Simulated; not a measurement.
**CH₅ClO₂Si: single points with varied inputs**

How do the results and run time of CH₅ClO₂Si respond when the settings are drawn wide?

Method: the settings change from run to run; program: unnamed code, Gaussian basis.

### 1 The geometry

The geometry comes from an earlier relaxation with PBE0-D4 in a triple-zeta def2 set; it is a stationary point, not always the lowest conformer.

SMILES `C[Si](O)(O)Cl`, 10 atoms, charge 0, spin multiplicity 1.

Atoms are counted from 1 here; the program's logs count them from 0.

Bond lengths: C1–Si2 1.840 Å, C1–H6 1.092 Å, C1–H7 1.093 Å, C1–H8 1.092 Å, Si2–O3 1.636 Å, Si2–O4 1.627 Å, Si2–Cl5 2.071 Å, O3–H9 0.958 Å, O4–H10 0.959 Å. Angles: Si2–C1–H6 110.8°, Si2–C1–H7 109.8°, Si2–C1–H8 110.6°, H6–C1–H7 108.6°, H6–C1–H8 108.5°, H7–C1–H8 108.5°, C1–Si2–O3 114.0°, C1–Si2–O4 107.5°, C1–Si2–Cl5 109.4°, O3–Si2–O4 109.1°, O3–Si2–Cl5 106.3°, O4–Si2–Cl5 110.6°, Si2–O3–H9 117.5°, Si2–O4–H10 117.8°.

### 2 CAM-B3LYP/def2-mTZVPP

This run has charge +1, multiplicity 2, restricted open-shell orbitals, D4 dispersion.

in.yaml

```yaml
crystal:
  periodic: [false, false, false]
  atoms:
    - {symbol: C, position_ang: [-0.682737, -1.241190, 0.044638]}
    - {symbol: Si, position_ang: [0.139208, 0.399320, -0.086838]}
    - {symbol: O, position_ang: [1.063381, 0.785791, 1.206920]}
    - {symbol: O, position_ang: [1.073756, 0.371546, -1.418555]}
    - {symbol: Cl, position_ang: [-1.299832, 1.881055, -0.238602]}
    - {symbol: H, position_ang: [-1.361095, -1.267478, 0.899376]}
    - {symbol: H, position_ang: [0.069152, -2.023323, 0.173136]}
    - {symbol: H, position_ang: [-1.256013, -1.456220, -0.858994]}
    - {symbol: H, position_ang: [0.686834, 1.378523, 1.858352]}
    - {symbol: H, position_ang: [1.650445, 1.120875, -1.576635]}
basis:
  gaussian: {orbitals: def2-mTZVPP}
total_charge: 1
magnetization: {spin_polarized: false, initial_magnetization: 1}
hamiltonian: {xc: {name: CAM-B3LYP}, dispersion: d4}
output: {forces: true}
```

Run with:

```bash
> dft run in.yaml --threads 4 --pin off --events-out ev --progress --plain --max-ram 10444MiB
```

The log of the run, shortened:

```text
Functional definition: CAM-B3LYP
  name "CAM-B3LYP"
  cite "Yanai, Tew & Handy, Chem. Phys. Lett. 393, 51 (2004) doi:10.1016/j.cplett.2004.06.011"
  cite "Iikura, Tsuneda, Yanai & Hirao, J. Chem. Phys. 115, 3540 (2001) doi:10.1063/1.1383587"
  cite "Becke, Phys. Rev. A 38, 3098 (1988) doi:10.1103/PhysRevA.38.3098"
  cite "Lee, Yang & Parr, Phys. Rev. B 37, 785 (1988) doi:10.1103/PhysRevB.37.785"
  cite "Vosko, Wilk & Nusair, Can. J. Phys. 58, 1200 (1980) doi:10.1139/p80-159"
[...]
  # Exact exchange under (alpha + beta erf(omega r))/r, Becke's under what is left of 1/r.
[...]
1282 factors; their error is unknown
436 factors; integrals over basis functions are off by at most 9.5e-6 eV
[...]
mean field -25607.47731973 eV, -941.0574341286 hartree, gradient 1.1e-5 eV, S^2 0.750000; 8 other end points of the search recorded, 0 dependent functions left out
[...]
reference -25607.47743979 eV, -941.0574385405 hartree; 29, 28 occupied and 117, 118 virtual orbitals, 1282 factors
Total energy: -25607.65945941 eV, -941.0641276383 hartree
Atom 0 at    -0.682737    -1.241190     0.044638 Å, force    -1.472182    -1.846079     0.437498 eV/Å
Atom 1 at     0.139208     0.399320    -0.086838 Å, force     1.957115     1.308017    -0.455145 eV/Å
Atom 2 at     1.063381     0.785791     1.206920 Å, force    -0.538140    -0.677558    -0.596112 eV/Å
Atom 3 at     1.073756     0.371546    -1.418555 Å, force    -0.991599    -0.182117     0.416273 eV/Å
Atom 4 at    -1.299832     1.881055    -0.238602 Å, force    -0.356863    -0.286193    -0.119981 eV/Å
Atom 5 at    -1.361095    -1.267478     0.899376 Å, force     0.060909     0.245389     0.067385 eV/Å
Atom 6 at     0.069152    -2.023323     0.173136 Å, force     0.533427     0.378439     0.028256 eV/Å
Atom 7 at    -1.256013    -1.456220    -0.858994 Å, force     0.080450     0.421539    -0.244765 eV/Å
Atom 8 at     0.686834     1.378523     1.858352 Å, force     0.125299     0.410396     0.649333 eV/Å
Atom 9 at     1.650445     1.120875    -1.576635 Å, force     0.601585     0.228166    -0.182742 eV/Å
Dipole moment:    -0.137640    -0.108966     0.245399 e Å
```

Wall time 6 s (4 threads of AMD EPYC 9R45, shared host); peak memory 0.82 GiB.

Largest force 2.401 eV/Å.

### 3 wB97X-V/STO-3G

Options: the search for lower states set to light.

in.yaml, as its differences from that of step 2:

```diff
@@ -14,6 +14,4 @@
 basis:
-  gaussian: {orbitals: def2-mTZVPP}
-total_charge: 1
-magnetization: {spin_polarized: false, initial_magnetization: 1}
-hamiltonian: {xc: {name: CAM-B3LYP}, dispersion: d4}
-output: {forces: true}
+  gaussian: {orbitals: STO-3G}
+hamiltonian: {xc: {name: wB97X-V}}
+scf: {lower_state_search: light}
```

Launched as before.

The log of the run, shortened:

```text
Functional definition: wB97X-V
  name "wB97X-V"
  cite "Mardirossian & Head-Gordon, Phys. Chem. Chem. Phys. 16, 9904 (2014) doi:10.1039/C3CP54374A"
  cite "Becke, J. Chem. Phys. 107, 8554 (1997) doi:10.1063/1.475007"
  cite "Vydrov & Van Voorhis, J. Chem. Phys. 133, 244103 (2010) doi:10.1063/1.3521275"
[...]
      + integral(e_c_pw_opposite_spin*poly(b97_u_opposite, cos0, cos1)) + vv10(b, c)
476 factors; integrals over basis functions are off by at most 3.2e-5 eV
184 factors; integrals over basis functions are off by at most 1.7e-6 eV
[...]
mean field -25314.13303179 eV, -930.2772303825 hartree, gradient 2.3e-5 eV, S^2 0.000000; 0 other end points of the search recorded, 0 dependent functions left out
reference -25314.13303064 eV, -930.2772303404 hartree; 29, 29 occupied and 9, 9 virtual orbitals, 476 factors
Total energy: -25314.13303064 eV, -930.2772303404 hartree
```

Run time: 0.75 s. Hardware: 4 threads of AMD EPYC 9R45, shared host.

### 4 HSE06/6-31G*

Options: charge +1, multiplicity 2, D4 dispersion.

in.yaml, as its differences from that of step 3:

```diff
@@ -14,4 +14,6 @@
 basis:
-  gaussian: {orbitals: STO-3G}
-hamiltonian: {xc: {name: wB97X-V}}
-scf: {lower_state_search: light}
+  gaussian: {orbitals: "6-31G*"}
+total_charge: 1
+magnetization: {spin_polarized: true, initial_magnetization: 1}
+hamiltonian: {xc: {name: HSE06}, dispersion: d4}
+output: {forces: true}
```

Same command.

The log of the run:

```text
Functional definition: HSE06
  name "HSE06"
  cite "Heyd, Scuseria & Ernzerhof, J. Chem. Phys. 118, 8207 (2003) doi:10.1063/1.1564060"
  cite "Krukau, Vydrov, Izmaylov & Scuseria, J. Chem. Phys. 125, 224106 (2006) doi:10.1063/1.2404663"
  cite "Heyd & Scuseria, J. Chem. Phys. 120, 7274 (2004) doi:10.1063/1.1668634"
  cite "Ernzerhof & Perdew, J. Chem. Phys. 109, 3313 (1998) doi:10.1063/1.476928"
  cite "Perdew, Burke & Ernzerhof, Phys. Rev. Lett. 77, 3865 (1996) doi:10.1103/PhysRevLett.77.3865"
  parent pbe
  parameter a = 0.25
  parameter omega = 0.11/bohr
  # The whole range is PBE's own exchange, as in plane waves. The composition of these papers is wPBEh.
  exchange = pbe_x - a*pbe_x_sr(omega) + a*exact_x_sr(omega)
  correlation = pbe_c
881 factors; integrals over basis functions are off by at most 9.5e-4 eV
114 factors; integrals over basis functions are off by at most 2.3e-7 eV
mean field evaluation 1: about -25572.0526 eV, gradient 7.0e1 eV
mean field evaluation 2: about -25518.5146 eV, gradient 1.3e2 eV
mean field evaluation 4: about -25587.9151 eV, gradient 2.6e1 eV
mean field evaluation 8: about -25591.3960 eV, gradient 1.3e0 eV
mean field evaluation 16: about -25591.4430 eV, gradient 3.4e-1 eV
mean field evaluation 32: about -25591.4447 eV, gradient 5.5e-5 eV
mean field evaluation 64: about -25590.3903 eV, gradient 8.2e0 eV
mean field -25591.44467524 eV, -940.4682453110 hartree, gradient 6.7e-6 eV, S^2 0.756135; 8 other end points of the search recorded, 0 dependent functions left out
the calculation of the forces begins
reference -25591.44470547 eV, -940.4682464218 hartree; 29, 28 occupied and 64, 65 virtual orbitals, 881 factors
Total energy: -25591.61168532 eV, -940.4743828182 hartree
Atom 0 at    -0.682737    -1.241190     0.044638 Å, force    -1.039794    -1.626750     0.493111 eV/Å
Atom 1 at     0.139208     0.399320    -0.086838 Å, force     0.662512     1.152136    -0.341756 eV/Å
Atom 2 at     1.063381     0.785791     1.206920 Å, force     0.013270    -0.719852    -0.210464 eV/Å
Atom 3 at     1.073756     0.371546    -1.418555 Å, force    -0.654924    -0.308791    -0.197490 eV/Å
Atom 4 at    -1.299832     1.881055    -0.238602 Å, force    -0.213013    -0.273410    -0.160422 eV/Å
Atom 5 at    -1.361095    -1.267478     0.899376 Å, force    -0.017602     0.201474     0.165338 eV/Å
Atom 6 at     0.069152    -2.023323     0.173136 Å, force     0.460383     0.201680     0.039760 eV/Å
Atom 7 at    -1.256013    -1.456220    -0.858994 Å, force     0.019593     0.382607    -0.370685 eV/Å
Atom 8 at     0.686834     1.378523     1.858352 Å, force     0.043264     0.587792     0.746168 eV/Å
Atom 9 at     1.650445     1.120875    -1.576635 Å, force     0.726313     0.403113    -0.163561 eV/Å
Dipole moment:     0.019183    -0.102601     0.266883 e Å
```

It took 2.8 s on 4 threads of AMD EPYC 9R45, shared host; peak memory 0.31 GiB.

Largest force 1.993 eV/Å, ⟨S²⟩ 0.756.

### 5 BLYP/def2-TZVP

This run has finite nuclei, D3(BJ) with three-body dispersion.

in.yaml, as its differences from that of step 4:

```diff
@@ -14,6 +14,4 @@
 basis:
-  gaussian: {orbitals: "6-31G*"}
-total_charge: 1
-magnetization: {spin_polarized: true, initial_magnetization: 1}
-hamiltonian: {xc: {name: HSE06}, dispersion: d4}
+  gaussian: {orbitals: def2-TZVP, nuclear_model: gaussian}
+hamiltonian: {xc: {name: BLYP}, dispersion: d3bjatm}
 output: {forces: true}
```

The command is unchanged.

The log of the run, shortened:

```text
Functional definition: BLYP
  name "BLYP"
  cite "Becke, Phys. Rev. A 38, 3098 (1988) doi:10.1103/PhysRevA.38.3098"
  cite "Lee, Yang & Parr, Phys. Rev. B 37, 785 (1988) doi:10.1103/PhysRevB.37.785"
[...]
1210 factors; their error is unknown
[...]
mean field -25619.08452070 eV, -941.4839908965 hartree, gradient 6.0e-5 eV, S^2 0.000000; 0 other end points of the search recorded, 0 dependent functions left out
[...]
reference -25619.08488498 eV, -941.4840042835 hartree; 29, 29 occupied and 168, 168 virtual orbitals, 1210 factors
Total energy: -25619.57929191 eV, -941.5021734030 hartree
Atom 0 at    -0.682737    -1.241190     0.044638 Å, force    -0.035091    -0.118490    -0.003244 eV/Å
Atom 1 at     0.139208     0.399320    -0.086838 Å, force    -0.290749    -0.159562     0.026958 eV/Å
Atom 2 at     1.063381     0.785791     1.206920 Å, force     0.600423    -0.210970     0.165161 eV/Å
Atom 3 at     1.073756     0.371546    -1.418555 Å, force     0.057312    -0.482930    -0.453360 eV/Å
Atom 4 at    -1.299832     1.881055    -0.238602 Å, force    -0.397322     0.381004    -0.045685 eV/Å
Atom 5 at    -1.361095    -1.267478     0.899376 Å, force    -0.109043    -0.015739     0.130787 eV/Å
Atom 6 at     0.069152    -2.023323     0.173136 Å, force     0.103444    -0.146794     0.022547 eV/Å
Atom 7 at    -1.256013    -1.456220    -0.858994 Å, force    -0.100409    -0.055308    -0.136277 eV/Å
Atom 8 at     0.686834     1.378523     1.858352 Å, force    -0.195768     0.359207     0.422860 eV/Å
Atom 9 at     1.650445     1.120875    -1.576635 Å, force     0.367203     0.449580    -0.129747 eV/Å
Dipole moment:     0.072493     0.039121     0.181703 e Å
```

It took 0.85 s on 4 threads of AMD EPYC 9R45, shared host; peak memory 0.25 GiB.

Largest force 0.665 eV/Å, dipole 0.96 D.

### 6 wPBEh/def2-mTZVPP

in.yaml, as its differences from that of step 5:

```diff
@@ -14,4 +14,4 @@
 basis:
-  gaussian: {orbitals: def2-TZVP, nuclear_model: gaussian}
-hamiltonian: {xc: {name: BLYP}, dispersion: d3bjatm}
+  gaussian: {orbitals: def2-mTZVPP}
+hamiltonian: {xc: {name: wPBEh}}
 output: {forces: true}
```

The command is unchanged.

The log of the run, shortened:

```text
Functional definition: wPBEh
  name "wPBEh"
  cite "Heyd, Scuseria & Ernzerhof, J. Chem. Phys. 118, 8207 (2003) doi:10.1063/1.1564060"
  cite "Krukau, Vydrov, Izmaylov & Scuseria, J. Chem. Phys. 125, 224106 (2006) doi:10.1063/1.2404663"
  cite "Heyd & Scuseria, J. Chem. Phys. 120, 7274 (2004) doi:10.1063/1.1668634"
  cite "Ernzerhof & Perdew, J. Chem. Phys. 109, 3313 (1998) doi:10.1063/1.476928"
  cite "Perdew, Burke & Ernzerhof, Phys. Rev. Lett. 77, 3865 (1996) doi:10.1103/PhysRevLett.77.3865"
  parent pbe
[...]
1305 factors; their error is unknown
114 factors; integrals over basis functions are off by at most 3.7e-7 eV
[...]
mean field -25608.46370354 eV, -941.0936830649 hartree, gradient 6.4e-5 eV, S^2 0.000000; 0 other end points of the search recorded, 0 dependent functions left out
[...]
Atom 0 at    -0.682737    -1.241190     0.044638 Å, force    -0.022343    -0.053691     0.005201 eV/Å
Atom 1 at     0.139208     0.399320    -0.086838 Å, force    -0.079276    -0.156654     0.012075 eV/Å
Atom 2 at     1.063381     0.785791     1.206920 Å, force     0.130076     0.018964     0.122511 eV/Å
Atom 3 at     1.073756     0.371546    -1.418555 Å, force     0.106708    -0.024541    -0.143185 eV/Å
Atom 4 at    -1.299832     1.881055    -0.238602 Å, force    -0.162867     0.178821    -0.015625 eV/Å
Atom 5 at    -1.361095    -1.267478     0.899376 Å, force    -0.009651    -0.005834     0.010892 eV/Å
Atom 6 at     0.069152    -2.023323     0.173136 Å, force     0.005930    -0.023709     0.002775 eV/Å
Atom 7 at    -1.256013    -1.456220    -0.858994 Å, force    -0.010788    -0.014660    -0.013511 eV/Å
Atom 8 at     0.686834     1.378523     1.858352 Å, force    -0.002150     0.042395     0.052305 eV/Å
Atom 9 at     1.650445     1.120875    -1.576635 Å, force     0.044361     0.038909    -0.033438 eV/Å
Dipole moment:     0.070987     0.008683     0.184233 e Å
```

Run time: 1.1 s. Hardware: 4 threads of AMD EPYC 9R45, shared host; peak memory 0.41 GiB.

Largest force 0.242 eV/Å, dipole 0.95 D.

(Continued in part 2 of 2.)
